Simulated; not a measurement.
# C: energies, forces and stress near the listed structure

Method: DFT PBE, scalar-relativistic, plane waves, PAW.

The COD entry that gives the cell may itself be a prediction, so a difference from it is no test against experiment.

## 1. Starting point

The structure is hexagonal, space group P6_3/mmc (No. 194). The conventional cell has a = 2.522 Å, b = 2.522 Å, c = 4.119 Å, α = 90.00°, β = 90.00°, γ = 120.00°. C (site symmetry 3m) has 4 C at 1.54 Å as nearest neighbours.

Coordinates:

```cif
data_structure
_symmetry_space_group_name_H-M 'P 1'
_symmetry_Int_Tables_number 1
_cell_length_a 2.5221
_cell_length_b 2.5221
_cell_length_c 4.1186
_cell_angle_alpha 90.000
_cell_angle_beta 90.000
_cell_angle_gamma 120.000
_cell_volume 22.69
loop_
_atom_site_label
_atom_site_type_symbol
_atom_site_fract_x
_atom_site_fract_y
_atom_site_fract_z
_atom_site_occupancy
C1 C 0.33333 0.66667 0.06250 1
C2 C 0.66667 0.33333 0.56250 1
C3 C 0.33333 0.66667 0.43750 1
C4 C 0.66667 0.33333 0.93750 1
```

The structure comes from the Crystallography Open Database.

## 2. All atoms moved at random

Against the listed cell: strain xx, yy, zz, yz, xz, xy = +1.7, +1.5, +3.1, -0.3, +0.0, +0.1 %; atoms moved by 0.10 Å root mean square, at most 0.12 Å.

input.yaml

```yaml
crystal:
  lattice:
    - [2.5637386954, 0.0019167951, -0.0005800827]
    - [-1.2802093544, 2.2157660346, -0.0065028258]
    - [-0.000947278, -0.012808846, 4.24504102]
  atoms:
    - { symbol: C, position: [0.3075680499, 0.6218447982, 0.0498136503] }
    - { symbol: C, position: [0.7099042549, 0.3669794938, 0.5801467732] }
    - { symbol: C, position: [0.2995476319, 0.6735570561, 0.4275840091] }
    - { symbol: C, position: [0.6829738091, 0.3376140736, 0.9424531394] }
basis:
  ecutwfc: 420
kpoints:
  mp_grid: { grid: [12, 12, 6] }
hamiltonian:
  xc: pbe
scf:
  occupations: { method: gaussian, width: 0.02 }
output:
  forces: true
  stress: true
  eigenvalues: true
```

The run is started by

```sh
$ dft run input.yaml --threads 1 --pin off --max-ram 1331MiB --backend cpu --events-out ev --progress --plain --runs-dir out
```

**Question.** How long does this run take on 1 thread of an Arm CPU, shared host, and how much memory does it need?

About 14 s, with a peak of 0.41 GiB.
